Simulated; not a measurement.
# Ga₂GeH (quartet): geometry optimisation

Where does this start of Ga₂GeH (quartet) end when it is relaxed?

Computed with an electronic-structure code, Gaussian basis. Level: UKS PBE0/def2-TZVP.

### 1 The starting structure

4 atoms, charge 0, spin multiplicity 4.

Atoms are counted from 1 here; the program's logs count them from 0.

Bond lengths: Ga2–Ge3 2.450 Å.

Coordinates:

```xyz
4

Ga   -2.6931   -0.5174   -0.0035
Ga    0.2169   -0.3214   -0.0026
Ge    2.4017    0.7868    0.0057
H    -1.7944    1.3231    0.0110
```

The start was built by rule and, where that kept it together, relaxed with GFN2-xTB. Sticks and bond lists go by distance. No spin-orbit coupling is included. 

### 2 The run

The input, in.yaml:

```yaml
crystal:
  periodic: [false, false, false]
  atoms:
    - {symbol: Ga, position_ang: [-2.693127, -0.517382, -0.003484]}
    - {symbol: Ga, position_ang: [0.216915, -0.321432, -0.002625]}
    - {symbol: Ge, position_ang: [2.401674, 0.786770, 0.005711]}
    - {symbol: H, position_ang: [-1.794434, 1.323085, 0.011027]}
basis:
  gaussian: {orbitals: def2-TZVP}
magnetization: {spin_polarized: true, initial_magnetization: 3}
hamiltonian: {xc: pbe0}
relax: {f_tol: 0.004, max_steps: 80}
```

Run with:

```bash
$ dft run in.yaml --threads 1 --pin off --events-out ev --progress --plain --max-ram 2176MiB
```

The program printed:

```text
Functional definition: PBE0
  name "PBE0"
  cite "Adamo & Barone, J. Chem. Phys. 110, 6158 (1999) doi:10.1063/1.478522"
  cite "Perdew, Burke & Ernzerhof, Phys. Rev. Lett. 77, 3865 (1996) doi:10.1103/PhysRevLett.77.3865"
  parent pbe
  parameter a = 0.25
  parameter kappa = 0.804
  parameter beta = 0.06672455060314922
  exchange = (1 - a)*pbe_x(kappa = kappa, mu = beta*pi^2/3) + a*exact_x
  correlation = pbe_c(beta = beta)
1056 factors; integrals over basis functions are off by at most 2.4e-4 eV
mean field evaluation 1: about -161266.1464 eV, gradient 1.8e1 eV
mean field evaluation 2: about -161265.8147 eV, gradient 2.2e1 eV
mean field evaluation 4: about -161267.2907 eV, gradient 1.1e0 eV
mean field evaluation 8: about -161267.3149 eV, gradient 5.2e-2 eV
mean field evaluation 16: about -161267.3149 eV, gradient 2.6e-4 eV
mean field -161267.31491066 eV, -5926.4645120547 hartree, gradient 5.9e-5 eV, S^2 3.757810; 0 other end points of the search recorded, 0 dependent functions left out
the calculation of the forces begins
reference -161267.31493884 eV, -5926.4645130904 hartree; 49, 46 occupied and 101, 104 virtual orbitals, 1056 factors
relax step   1: F+E_penalty+E_count = -161267.31491066 eV  Δ(F+E_penalty+E_count) = +0.000e0 eV  max|allowed force component| = 1.323e0 eV/Å  Δτ_max = 0.0000 Å  (38 SCF iters, accepted)
these checks for a lower state are left out or cut short: starts, cluster_reference, orbital_swaps, neighbouring_geometries, increment
1056 factors; integrals over basis functions are off by at most 4.4e-4 eV
mean field -161267.65668341 eV, -5926.4770719716 hartree, gradient 1.4e-5 eV, S^2 3.759448; 0 other end points of the search recorded, 0 dependent functions left out
the calculation of the forces begins
reference -161267.65671097 eV, -5926.4770729845 hartree; 49, 46 occupied and 101, 104 virtual orbitals, 1056 factors
relax step   2: F+E_penalty+E_count = -161267.65668341 eV  Δ(F+E_penalty+E_count) = -3.418e-1 eV  max|allowed force component| = 2.642e-1 eV/Å  Δτ_max = 0.1948 Å  (42 SCF iters, accepted)
these checks for a lower state are left out or cut short: starts, cluster_reference, orbital_swaps, neighbouring_geometries, increment
1056 factors; integrals over basis functions are off by at most 7.2e-4 eV
mean field evaluation 32: about -161267.7311 eV, gradient 2.7e-1 eV
mean field -161267.73409009 eV, -5926.4799166146 hartree, gradient 4.3e-5 eV, S^2 3.759748; 0 other end points of the search recorded, 0 dependent functions left out
the calculation of the forces begins
reference -161267.73411721 eV, -5926.4799176113 hartree; 49, 46 occupied and 101, 104 virtual orbitals, 1056 factors
relax step   3: F+E_penalty+E_count = -161267.73409009 eV  Δ(F+E_penalty+E_count) = -7.741e-2 eV  max|allowed force component| = 2.351e-1 eV/Å  Δτ_max = 0.1817 Å  (40 SCF iters, accepted)
these checks for a lower state are left out or cut short: starts, cluster_reference, orbital_swaps, neighbouring_geometries, increment
1057 factors; integrals over basis functions are off by at most 7.2e-4 eV
mean field -161267.74472036 eV, -5926.4803072700 hartree, gradient 1.6e-5 eV, S^2 3.760193; 0 other end points of the search recorded, 0 dependent functions left out
the calculation of the forces begins
reference -161267.74474749 eV, -5926.4803082669 hartree; 49, 46 occupied and 101, 104 virtual orbitals, 1057 factors
relax step   4: F+E_penalty+E_count = -161267.74472036 eV  Δ(F+E_penalty+E_count) = -1.063e-2 eV  max|allowed force component| = 1.555e-1 eV/Å  Δτ_max = 0.1336 Å  (42 SCF iters, accepted)
these checks for a lower state are left out or cut short: starts, cluster_reference, orbital_swaps, neighbouring_geometries, increment
1057 factors; integrals over basis functions are off by at most 7.0e-4 eV
mean field -161267.75072454 eV, -5926.4805279192 hartree, gradient 1.7e-5 eV, S^2 3.760074; 0 other end points of the search recorded, 0 dependent functions left out
the calculation of the forces begins
reference -161267.75075165 eV, -5926.4805289158 hartree; 49, 46 occupied and 101, 104 virtual orbitals, 1057 factors
relax step   5: F+E_penalty+E_count = -161267.75072454 eV  Δ(F+E_penalty+E_count) = -6.004e-3 eV  max|allowed force component| = 3.573e-2 eV/Å  Δτ_max = 0.0361 Å  (45 SCF iters, accepted)
these checks for a lower state are left out or cut short: starts, cluster_reference, orbital_swaps, neighbouring_geometries, increment
1057 factors; integrals over basis functions are off by at most 7.0e-4 eV
mean field -161267.75111232 eV, -5926.4805421701 hartree, gradient 2.6e-5 eV, S^2 3.760023; 0 other end points of the search recorded, 0 dependent functions left out
the calculation of the forces begins
reference -161267.75113947 eV, -5926.4805431677 hartree; 49, 46 occupied and 101, 104 virtual orbitals, 1057 factors
relax step   6: F+E_penalty+E_count = -161267.75111232 eV  Δ(F+E_penalty+E_count) = -3.878e-4 eV  max|allowed force component| = 4.916e-3 eV/Å  Δτ_max = 0.0116 Å  (38 SCF iters, accepted)
these checks for a lower state are left out or cut short: starts, cluster_reference, orbital_swaps, neighbouring_geometries, increment
1057 factors; integrals over basis functions are off by at most 6.9e-4 eV
mean field evaluation 64: about -161267.7512 eV, gradient 1.4e-4 eV
mean field -161267.75115661 eV, -5926.4805437977 hartree, gradient 2.7e-5 eV, S^2 3.759941; 0 other end points of the search recorded, 0 dependent functions left out
the calculation of the forces begins
reference -161267.75118377 eV, -5926.4805447956 hartree; 49, 46 occupied and 101, 104 virtual orbitals, 1057 factors
relax step   7: F+E_penalty+E_count = -161267.75115661 eV  Δ(F+E_penalty+E_count) = -4.429e-5 eV  max|allowed force component| = 2.259e-2 eV/Å  Δτ_max = 0.0108 Å  (45 SCF iters, accepted)
these checks for a lower state are left out or cut short: starts, cluster_reference, orbital_swaps, neighbouring_geometries, increment
1057 factors; integrals over basis functions are off by at most 6.9e-4 eV
mean field -161267.75119921 eV, -5926.4805453632 hartree, gradient 2.1e-5 eV, S^2 3.759972; 0 other end points of the search recorded, 0 dependent functions left out
the calculation of the forces begins
reference -161267.75122638 eV, -5926.4805463615 hartree; 49, 46 occupied and 101, 104 virtual orbitals, 1057 factors
relax step   8: F+E_penalty+E_count = -161267.75119921 eV  Δ(F+E_penalty+E_count) = -4.260e-5 eV  max|allowed force component| = 2.255e-4 eV/Å  Δτ_max = 0.0024 Å  (35 SCF iters, accepted)
1057 factors; integrals over basis functions are off by at most 6.9e-4 eV
mean field evaluation 96: about -161267.7512 eV, gradient 9.1e-5 eV
mean field -161267.75119921 eV, -5926.4805453632 hartree, gradient 2.1e-5 eV, S^2 3.759972; 3 other end points of the search recorded, 0 dependent functions left out
the calculation of the forces begins
reference -161267.75122638 eV, -5926.4805463615 hartree; 49, 46 occupied and 101, 104 virtual orbitals, 1057 factors
Total energy: -161267.75122638 eV, -5926.4805463615 hartree
Atom 0 at    -2.615457    -0.443829    -0.002914 Å, force    -0.000140    -0.000225    -0.000002 eV/Å
Atom 1 at    -0.011823    -0.104113    -0.000830 Å, force     0.000104     0.000123     0.000001 eV/Å
Atom 2 at     2.271271     0.763605     0.005557 Å, force     0.000117    -0.000100    -0.000001 eV/Å
Atom 3 at    -1.512963     1.055378     0.008816 Å, force    -0.000080     0.000202     0.000002 eV/Å
Dipole moment:    -0.417165    -0.120055    -0.000859 e Å
```

It took 86 s on 1 thread of Intel Xeon Platinum 8488C, shared host; peak memory 0.54 GiB.

Step by step:

```csv
step,energy from step 1 (eV),largest force component (eV/Å)
1,0.0000,1.3227
2,-0.3418,0.2642
3,-0.4192,0.2351
4,-0.4298,0.1555
5,-0.4358,0.0357
6,-0.4362,0.0049
7,-0.4362,0.0226
8,-0.4363,0.0002
```

Distances of close pairs at the start and the end, largest changes first:

```csv
bond,before (Å),after (Å),change (Å)
Ga2–H4,2.598,1.897,-0.701
Ga1–Ga2,2.917,2.626,-0.291
Ga1–H4,2.048,1.861,-0.187
Ga2–Ge3,2.450,2.442,-0.007
```

Mulliken charges at the end point, from the report:

```csv
atom,value (e)
Ga1,0.17
Ga2,0.10
Ge3,-0.18
H4,-0.09
```

At the end: Bond lengths: Ga1–Ga2 2.626 Å, Ga1–H4 1.861 Å, Ga2–Ge3 2.442 Å, Ga2–H4 1.897 Å. Angles: Ga2–Ga1–H4 46.2°, Ga1–Ga2–Ge3 166.6°, Ga1–Ga2–H4 45.1°, Ge3–Ga2–H4 121.5°, Ga1–H4–Ga2 88.6°.

### 3 Outcome

| quantity | value |
| --- | --- |
| steps | 8 |
| energy gained | 0.436 eV |
| shift from the start (rms) | 0.264 Å |
| total energy | -161267.7512 eV |
| dipole moment | 2.09 D |
| ⟨S²⟩ | 3.760 |

By distance, Ga1–Ga2, Ga1–H4, Ga2–H4 formed. Ga2–H4 went from 2.598 to 1.897 Å. No vibrations were run, so this is a stationary point, not a proven minimum, and this spin need not be the ground state's.
